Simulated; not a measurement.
## Molecular dynamics of Mn$_{2}$As

The input (input.yaml):

```yaml
crystal:
  lattice:
    - [-3.615015, -3.615015, 0.0]
    - [3.615015, -3.615015, 0.0]
    - [0.0, 0.0, 6.334917]
  atoms:
    - { symbol: Mn, position: [0.25, 0.75, 0.352818] }
    - { symbol: Mn, position: [0.0, 0.5, 0.0] }
    - { symbol: Mn, position: [0.5, 0.5, 0.0] }
    - { symbol: Mn, position: [0.25, 0.25, 0.647182] }
    - { symbol: As, position: [0.25, 0.75, 0.738326] }
    - { symbol: As, position: [0.25, 0.25, 0.261674] }
    - { symbol: Mn, position: [0.75, 0.25, 0.352818] }
    - { symbol: Mn, position: [0.5, 0.0, 0.0] }
    - { symbol: Mn, position: [0.0, 0.0, 0.0] }
    - { symbol: Mn, position: [0.75, 0.75, 0.647182] }
    - { symbol: As, position: [0.75, 0.25, 0.738326] }
    - { symbol: As, position: [0.75, 0.75, 0.261674] }
basis:
  ecutwfc: 420.0
kpoints:
  mp_grid: { grid: [2, 2, 2] }
hamiltonian:
  xc: pbe
  dispersion: d3bj
scf:
  occupations: { method: fermi_dirac, width: 0.36 }
  lower_state_search: "off"
md:
  timestep: 2.25
  n_steps: 110
  ensemble: nvt_langevin
  temperature: 4200.0
  initial_velocities: maxwell_boltzmann
  seed: 94606
  friction: 0.02
```

Launched with:

```bash
$ dft run input.yaml --threads 1 --pin off --max-ram 3072MiB --backend cpu --events-out ev --progress --plain --runs-dir out
```

It starts from an unrelaxed structure (largest force component 0.55 eV/Å).

Output, in part (step lines):

```
md step     0: t =     0.00 fs  T =  3850.0 K  F+E_penalty+E_count = -50622.60354962 eV  E_kin = 5.971812 eV  (10 SCF iters)
[... lines left out ...]
```

The steps, from the saved trajectory:

| time (fs) | T (K) | potential energy less start (eV) |
| --- | --- | --- |
| 0.0 | 3850 | 0.000 |
| 6.8 | 4397 | 0.467 |
| 13.5 | 3376 | 1.626 |
| 20.2 | 2533 | 3.159 |
| 27.0 | 1993 | 4.063 |
| 33.8 | 2787 | 4.137 |
| 40.5 | 3554 | 3.759 |
| 47.2 | 4890 | 3.556 |
| 54.0 | 4678 | 3.757 |
| 60.8 | 4673 | 3.968 |
| 67.5 | 5369 | 3.943 |
| 74.2 | 4613 | 3.932 |
| 81.0 | 3328 | 3.972 |
| 87.8 | 3110 | 4.064 |
| 94.5 | 4190 | 4.059 |
| 101.2 | 4316 | 3.955 |
| 108.0 | 5204 | 3.913 |
| 114.8 | 5907 | 4.189 |
| 121.5 | 6093 | 4.570 |
| 128.2 | 5039 | 4.979 |
| 135.0 | 4691 | 5.619 |
| 141.8 | 3884 | 6.541 |
| 148.5 | 3555 | 7.350 |
| 155.2 | 3830 | 7.655 |
| 162.0 | 4570 | 7.040 |
| 168.8 | 3814 | 6.558 |
| 175.5 | 4060 | 6.386 |
| 182.2 | 4104 | 5.824 |
| 189.0 | 4171 | 5.735 |
| 195.8 | 4845 | 6.033 |
| 202.5 | 3890 | 6.183 |
| 209.2 | 4715 | 5.874 |
| 216.0 | 5179 | 5.566 |
| 222.8 | 4611 | 6.166 |
| 229.5 | 4649 | 6.442 |
| 236.2 | 4602 | 6.253 |
| 243.0 | 5808 | 6.361 |

The run went to its last step. A run of 0.25 ps of so small a system gives no equilibrium averages. Spin polarisation was left off. Limits of this set-up: coarse k mesh, magnetic elements without spin.

Mean squared displacements from the first frame to the last, about the centre of mass: Mn 0.69 Å², As 0.50 Å².

Last frame:

```xyz
12
Lattice="-3.6150 -3.6150 0.0000 3.6150 -3.6150 0.0000 0.0000 0.0000 6.3349" Properties=species:S:1:pos:R:3
Mn 1.321 -4.257 2.467
Mn 1.201 -1.373 -0.270
Mn -0.043 -3.674 -0.098
Mn -0.326 -1.006 4.431
As 0.803 -3.013 4.376
As 0.155 -1.268 2.218
Mn -1.494 -2.985 2.383
Mn -2.598 -2.705 0.481
Mn -1.138 0.058 0.343
Mn -0.556 -6.359 4.361
As -1.648 -3.365 4.808
As -0.555 -5.010 2.248
```

Run time: 14 min on 1 thread of Arm Neoverse V2, on a shared host, peak memory 0.66 GiB.
